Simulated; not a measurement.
**CH3BCl2: one molecule under many settings**

How do the results and run time of CH3BCl2 respond when the settings are drawn wide?

Program: an electronic-structure code, Gaussian basis. Level of theory: the settings change from run to run. These are calculated values, not measurements.

## Step 1: The geometry

The structure was relaxed beforehand with PBE0-D4 in a triple-zeta def2 set.

SMILES `CB(Cl)Cl`, 7 atoms, charge 0, spin multiplicity 1.

Atoms are counted from 1 here; the program's logs count them from 0.

Bond lengths: C1–B2 1.551 Å, C1–H5 1.098 Å, C1–H6 1.091 Å, C1–H7 1.091 Å, B2–Cl3 1.751 Å, B2–Cl4 1.751 Å. Angles: B2–C1–H5 107.7°, B2–C1–H6 112.5°, B2–C1–H7 112.5°, H5–C1–H6 106.8°, H5–C1–H7 106.8°, H6–C1–H7 110.1°, C1–B2–Cl3 121.2°, C1–B2–Cl4 121.2°, Cl3–B2–Cl4 117.6°.

## Step 2: LC-wPBE/def2-TZVP

This run has atoms shaken by 0.15 Å, the search for lower states set to off.

Contents of in.yaml:

```yaml
crystal:
  periodic: [false, false, false]
  atoms:
    - {symbol: C, position_ang: [0.160553, 0.871467, 0.237126]}
    - {symbol: B, position_ang: [-0.252557, -0.847139, 0.104514]}
    - {symbol: Cl, position_ang: [-1.498567, -1.626059, 1.176102]}
    - {symbol: Cl, position_ang: [0.539581, -1.526472, -1.671826]}
    - {symbol: H, position_ang: [-0.437217, 0.982566, -0.267931]}
    - {symbol: H, position_ang: [-0.011842, 0.911621, 1.318175]}
    - {symbol: H, position_ang: [1.283186, 0.815379, -0.191610]}
basis:
  gaussian: {orbitals: def2-TZVP}
hamiltonian: {xc: {name: LC-wPBE}}
scf: {lower_state_search: off}
```

The run is started by

```
$ dft run in.yaml --threads 4 --pin off --events-out ev --progress --plain --max-ram 10444MiB
```

The log of the run:

```text
Functional definition: LC-wPBE
  name "LC-wPBE"
  cite "Vydrov & Scuseria, J. Chem. Phys. 125, 234109 (2006) doi:10.1063/1.2409292"
  cite "Heyd & Scuseria, J. Chem. Phys. 120, 7274 (2004) doi:10.1063/1.1668634"
  cite "Ernzerhof & Perdew, J. Chem. Phys. 109, 3313 (1998) doi:10.1063/1.476928"
  cite "Perdew, Burke & Ernzerhof, Phys. Rev. Lett. 77, 3865 (1996) doi:10.1103/PhysRevLett.77.3865"
  parent pbe
  parameter omega = 0.4/bohr
  exchange = pbe_x_sr(omega) + exact_x_lr(omega)
  correlation = pbe_c
these checks for a lower state are left out or cut short: stability, starts, cluster_reference, orbital_swaps, neighbouring_geometries, increment
993 factors; their error is unknown
288 factors; integrals over basis functions are off by at most 3.5e-5 eV
mean field evaluation 1: about -26793.8331 eV, gradient 4.3e1 eV
mean field evaluation 2: about -26795.5957 eV, gradient 3.3e1 eV
mean field evaluation 4: about -26798.1308 eV, gradient 1.4e0 eV
mean field evaluation 8: about -26798.1463 eV, gradient 3.0e-2 eV
mean field evaluation 16: about -26798.1308 eV, gradient 4.3e-5 eV
mean field -26798.13079946 eV, -984.8131424549 hartree, gradient 4.9e-6 eV, S^2 0.000000; 0 other end points of the search recorded, 0 dependent functions left out
reference -26798.13079947 eV, -984.8131424551 hartree; 24, 24 occupied and 130, 130 virtual orbitals, 993 factors
Total energy: -26798.13079947 eV, -984.8131424551 hartree
Checks for a lower state left out: stability, starts, cluster_reference, orbital_swaps, neighbouring_geometries, increment
```

Wall time 0.85 s (4 threads of Arm Neoverse V1, shared host).

## Step 3: wB97X/aug-cc-pVDZ

Set apart from the defaults: charge +1, multiplicity 2, density fitting with cc-pVTZ-jkfit, high accuracy.

Contents of in.yaml:

```yaml
crystal:
  periodic: [false, false, false]
  atoms:
    - {symbol: C, position_ang: [0.172071, 0.721867, 0.102392]}
    - {symbol: B, position_ang: [-0.125559, -0.788605, -0.090008]}
    - {symbol: Cl, position_ang: [-1.271852, -1.624984, 0.935863]}
    - {symbol: Cl, position_ang: [0.634035, -1.706515, -1.373198]}
    - {symbol: H, position_ang: [-0.546523, 1.283709, -0.508830]}
    - {symbol: H, position_ang: [0.031296, 1.047316, 1.133996]}
    - {symbol: H, position_ang: [1.167831, 0.999313, -0.246016]}
basis:
  gaussian: {orbitals: aug-cc-pVDZ, fitting: {mean_field: cc-pVTZ-jkfit}}
total_charge: 1
magnetization: {spin_polarized: true, initial_magnetization: 1}
hamiltonian: {xc: {name: wB97X}}
accuracy: high
```

Launched as before.

The log of the run:

```text
Functional definition: wB97X
  name "wB97X"
  cite "Chai & Head-Gordon, J. Chem. Phys. 128, 084106 (2008) doi:10.1063/1.2834918"
  cite "Becke, J. Chem. Phys. 107, 8554 (1997) doi:10.1063/1.475007"
  parameter omega = 0.3/bohr
  parameter cx = 0.157706
  parameter cx1 = 0.726479
  parameter cx2 = 1.04760
  parameter cx3 = -5.70635
  parameter cx4 = 13.2794
  parameter css1 = -4.33879
  parameter css2 = 18.2308
  parameter css3 = -31.7430
  parameter css4 = 17.2901
  parameter cos1 = 2.37031
  parameter cos2 = -11.3995
  parameter cos3 = 6.58405
  parameter cos4 = -3.78132
  # The coefficients of nought are those of the uniform gas.
  exchange = spin_sum(e_x_unif_sr(omega)*poly(b97_u_x, 1 - cx, cx1, cx2, cx3, cx4)) + cx*exact_x_sr(omega)
      + exact_x_lr(omega)
  correlation = spin_sum(e_c_pw_same_spin*poly(b97_u_same, 1, css1, css2, css3, css4))
      + integral(e_c_pw_opposite_spin*poly(b97_u_opposite, 1, cos1, cos2, cos3, cos4))
490 factors; integrals over basis functions are off by at most 2.5e-1 eV
490 factors; integrals over basis functions are off by at most 3.5e-3 eV
mean field evaluation 1: about -26793.2920 eV, gradient 3.3e1 eV
mean field evaluation 2: about -26795.7362 eV, gradient 2.3e1 eV
mean field evaluation 4: about -26798.5002 eV, gradient 7.1e-1 eV
mean field evaluation 8: about -26798.5102 eV, gradient 4.9e-2 eV
mean field evaluation 16: about -26798.5104 eV, gradient 1.1e-3 eV
mean field evaluation 32: about -26798.5107 eV, gradient 5.7e-3 eV
mean field evaluation 64: about -26798.4799 eV, gradient 1.8e0 eV
mean field -26798.51072200 eV, -984.8271043506 hartree, gradient 3.0e-8 eV, S^2 0.757299; 6 other end points of the search recorded, 0 dependent functions left out
reference -26798.51071300 eV, -984.8271040198 hartree; 24, 23 occupied and 103, 104 virtual orbitals, 490 factors
Total energy: -26798.51071300 eV, -984.8271040198 hartree
```

Wall time 2 min (4 threads of Arm Neoverse V1, shared host); peak memory 0.9 GiB.

⟨S²⟩ 0.757.

## Step 4: RPBE/pcseg-2

Set apart from the defaults: finite nuclei, D3(BJ) with three-body dispersion, relativity set to none, the search for lower states set to off.

Edit in.yaml of step 3 so:

```diff
@@ -11,6 +11,4 @@
 basis:
-  gaussian: {orbitals: aug-cc-pVDZ, fitting: {mean_field: cc-pVTZ-jkfit}}
-total_charge: 1
-magnetization: {spin_polarized: true, initial_magnetization: 1}
-hamiltonian: {xc: {name: wB97X}}
-accuracy: high
+  gaussian: {orbitals: pcseg-2, nuclear_model: gaussian}
+hamiltonian: {xc: {name: RPBE}, dispersion: d3bjatm, pseudopotentials: {relativity: none}}
+scf: {lower_state_search: off}
```

The command is unchanged.

The log of the run:

```text
Functional definition: RPBE
  name "RPBE"
  cite "Hammer, Hansen & Nørskov, Phys. Rev. B 59, 7413 (1999) doi:10.1103/PhysRevB.59.7413"
  cite "Perdew, Burke & Ernzerhof, Phys. Rev. Lett. 77, 3865 (1996) doi:10.1103/PhysRevLett.77.3865"
  parameter kappa = 0.804
  parameter beta = 0.06672455060314922
  exchange = rpbe_x(kappa = kappa, mu = beta*pi^2/3)
  correlation = pbe_c(beta = beta)
these checks for a lower state are left out or cut short: stability, starts, cluster_reference, orbital_swaps, neighbouring_geometries, increment
1034 factors; their error is unknown
mean field evaluation 1: about -26799.9327 eV, gradient 6.4e1 eV
mean field evaluation 2: about -26782.9474 eV, gradient 9.5e1 eV
mean field evaluation 4: about -26809.5041 eV, gradient 9.8e0 eV
mean field evaluation 8: about -26809.6918 eV, gradient 3.4e-1 eV
mean field evaluation 16: about -26809.6919 eV, gradient 2.0e-5 eV
mean field -26809.69192007 eV, -985.2380058008 hartree, gradient 6.8e-6 eV, S^2 0.000000; 0 other end points of the search recorded, 0 dependent functions left out
reference -26809.69196153 eV, -985.2380073242 hartree; 24, 24 occupied and 146, 146 virtual orbitals, 1034 factors
Total energy: -26810.56130141 eV, -985.2699549755 hartree
Checks for a lower state left out: stability, starts, cluster_reference, orbital_swaps, neighbouring_geometries, increment
```

Run time: 0.65 s. Hardware: 4 threads of Arm Neoverse V1, shared host.

## Step 5: wB97M-V/6-31G

Edit in.yaml of step 4 so:

```diff
@@ -11,4 +11,4 @@
 basis:
-  gaussian: {orbitals: pcseg-2, nuclear_model: gaussian}
-hamiltonian: {xc: {name: RPBE}, dispersion: d3bjatm, pseudopotentials: {relativity: none}}
-scf: {lower_state_search: off}
+  gaussian: {orbitals: 6-31G}
+hamiltonian: {xc: {name: wB97M-V}}
+output: {forces: true}
```

Same command.

The log of the run:

```text
Functional definition: wB97M-V
  name "wB97M-V"
  cite "Mardirossian & Head-Gordon, J. Chem. Phys. 144, 214110 (2016) doi:10.1063/1.4952647"
  cite "Becke, J. Chem. Phys. 107, 8554 (1997) doi:10.1063/1.475007"
  cite "Vydrov & Van Voorhis, J. Chem. Phys. 133, 244103 (2010) doi:10.1063/1.3521275"
  # Of w^i u^j: cxij and so on, Table III.
  parameter omega = 0.3/bohr
  parameter cx = 0.15
  parameter cx01 = 1.007
  parameter cx10 = 0.259
  parameter css00 = 0.443
  parameter css04 = -1.437
  parameter css10 = -4.535
  parameter css20 = -3.390
  parameter css43 = 4.278
  parameter cos00 = 1.000
  parameter cos10 = 1.358
  parameter cos20 = 2.924
  parameter cos21 = -8.812
  parameter cos60 = -1.390
  parameter cos61 = 9.142
  parameter b = 6.0
  parameter c = 0.01
  gx(w, u) = 1 - cx + cx01*u + cx10*w
  gss(w, u) = css00 + css04*u^4 + css10*w + css20*w^2 + css43*w^4*u^3
  gos(w, u) = cos00 + cos10*w + (cos20 + cos21*u)*w^2 + (cos60 + cos61*u)*w^6
  exchange = spin_sum(e_x_unif_sr(omega)*gx(b97_w, b97_u_x)) + cx*exact_x_sr(omega) + exact_x_lr(omega)
  correlation = spin_sum(e_c_pw_mod_same_spin*gss(b97_w, b97_u_same))
      + integral(e_c_pw_mod_opposite_spin*gos(b97_w_opposite, b97_u_opposite)) + vv10(b, c)
629 factors; integrals over basis functions are off by at most 1.8e-4 eV
205 factors; integrals over basis functions are off by at most 4.2e-6 eV
mean field evaluation 1: about -26803.3429 eV, gradient 2.8e1 eV
mean field evaluation 2: about -26804.6621 eV, gradient 1.8e1 eV
mean field evaluation 4: about -26805.4786 eV, gradient 1.5e-1 eV
mean field evaluation 8: about -26805.5463 eV, gradient 6.0e-3 eV
mean field -26805.54633925 eV, -985.0856585155 hartree, gradient 3.9e-5 eV, S^2 0.000000; 0 other end points of the search recorded, 0 dependent functions left out
the calculation of the forces begins
reference -26805.54636979 eV, -985.0856596377 hartree; 24, 24 occupied and 26, 26 virtual orbitals, 629 factors
Total energy: -26805.54636979 eV, -985.0856596377 hartree
Atom 0 at     0.172071     0.721867     0.102392 Å, force    -0.071438    -0.077637    -0.055730 eV/Å
Atom 1 at    -0.125559    -0.788605    -0.090008 Å, force     0.284354     1.069806     0.195113 eV/Å
Atom 2 at    -1.271852    -1.624984     0.935863 Å, force    -0.798809    -0.535633     0.724331 eV/Å
Atom 3 at     0.634035    -1.706515    -1.373198 Å, force     0.539570    -0.592187    -0.896909 eV/Å
Atom 4 at    -0.546523     1.283709    -0.508830 Å, force    -0.067095     0.094229    -0.058654 eV/Å
Atom 5 at     0.031296     1.047316     1.133996 Å, force     0.021098     0.022253     0.089208 eV/Å
Atom 6 at     1.167831     0.999313    -0.246016 Å, force     0.092320     0.019169     0.002642 eV/Å
Dipole moment:     0.066149     0.403483     0.040515 e Å
```

Wall time 2.5 s (4 threads of Arm Neoverse V1, shared host).

Largest force 1.204 eV/Å, dipole 1.97 D.

## Step 6: revPBE/cc-pVTZ

Set apart from the defaults: multiplicity 3, D3(BJ) dispersion.

Edit in.yaml of step 5 so:

```diff
@@ -11,4 +11,5 @@
 basis:
-  gaussian: {orbitals: 6-31G}
-hamiltonian: {xc: {name: wB97M-V}}
+  gaussian: {orbitals: cc-pVTZ}
+magnetization: {spin_polarized: true, initial_magnetization: 2}
+hamiltonian: {xc: {name: revPBE}, dispersion: d3bj}
 output: {forces: true}
```

Same command.

The log of the run:

```text
Functional definition: revPBE
  name "revPBE"
  cite "Zhang & Yang, Phys. Rev. Lett. 80, 890 (1998) doi:10.1103/PhysRevLett.80.890"
  cite "Perdew, Burke & Ernzerhof, Phys. Rev. Lett. 77, 3865 (1996) doi:10.1103/PhysRevLett.77.3865"
  parameter kappa = 1.245
  parameter beta = 0.06672455060314922
  exchange = pbe_x(kappa = kappa, mu = beta*pi^2/3)
  correlation = pbe_c(beta = beta)
1102 factors; their error is unknown
mean field evaluation 1: about -26789.2886 eV, gradient 4.9e1 eV
mean field evaluation 2: about -26749.2929 eV, gradient 8.9e1 eV
mean field evaluation 4: about -26799.6471 eV, gradient 1.6e1 eV
mean field evaluation 8: about -26800.8241 eV, gradient 7.2e0 eV
mean field evaluation 16: about -26801.2883 eV, gradient 1.4e-5 eV
mean field evaluation 32: about -26801.2048 eV, gradient 5.9e-1 eV
mean field -26801.28830970 eV, -984.9291788157 hartree, gradient 6.8e-6 eV, S^2 2.003977; 7 other end points of the search recorded, 0 dependent functions left out
the calculation of the forces begins
reference -26801.28835706 eV, -984.9291805563 hartree; 25, 23 occupied and 145, 147 virtual orbitals, 1102 factors
Total energy: -26801.67839102 eV, -984.9435140399 hartree
Atom 0 at     0.172071     0.721867     0.102392 Å, force     0.082480     2.633747    -0.023127 eV/Å
Atom 1 at    -0.125559    -0.788605    -0.090008 Å, force    -0.068432    -2.232833     0.020586 eV/Å
Atom 2 at    -1.271852    -1.624984     0.935863 Å, force    -1.087334    -0.050573     1.189160 eV/Å
Atom 3 at     0.634035    -1.706515    -1.373198 Å, force     0.957916    -0.137565    -1.288500 eV/Å
Atom 4 at    -0.546523     1.283709    -0.508830 Å, force    -0.318420     0.263480    -0.272003 eV/Å
Atom 5 at     0.031296     1.047316     1.133996 Å, force     0.078894    -0.232080     0.355077 eV/Å
Atom 6 at     1.167831     0.999313    -0.246016 Å, force     0.354896    -0.244175     0.018807 eV/Å
Dipole moment:     0.030410     0.250903     0.016171 e Å
```

Run time: 11 s. Hardware: 4 threads of Arm Neoverse V1, shared host; peak memory 0.47 GiB.

Largest force 2.635 eV/Å, dipole 1.22 D, ⟨S²⟩ 2.004.

(Continued in part 2 of 2.)
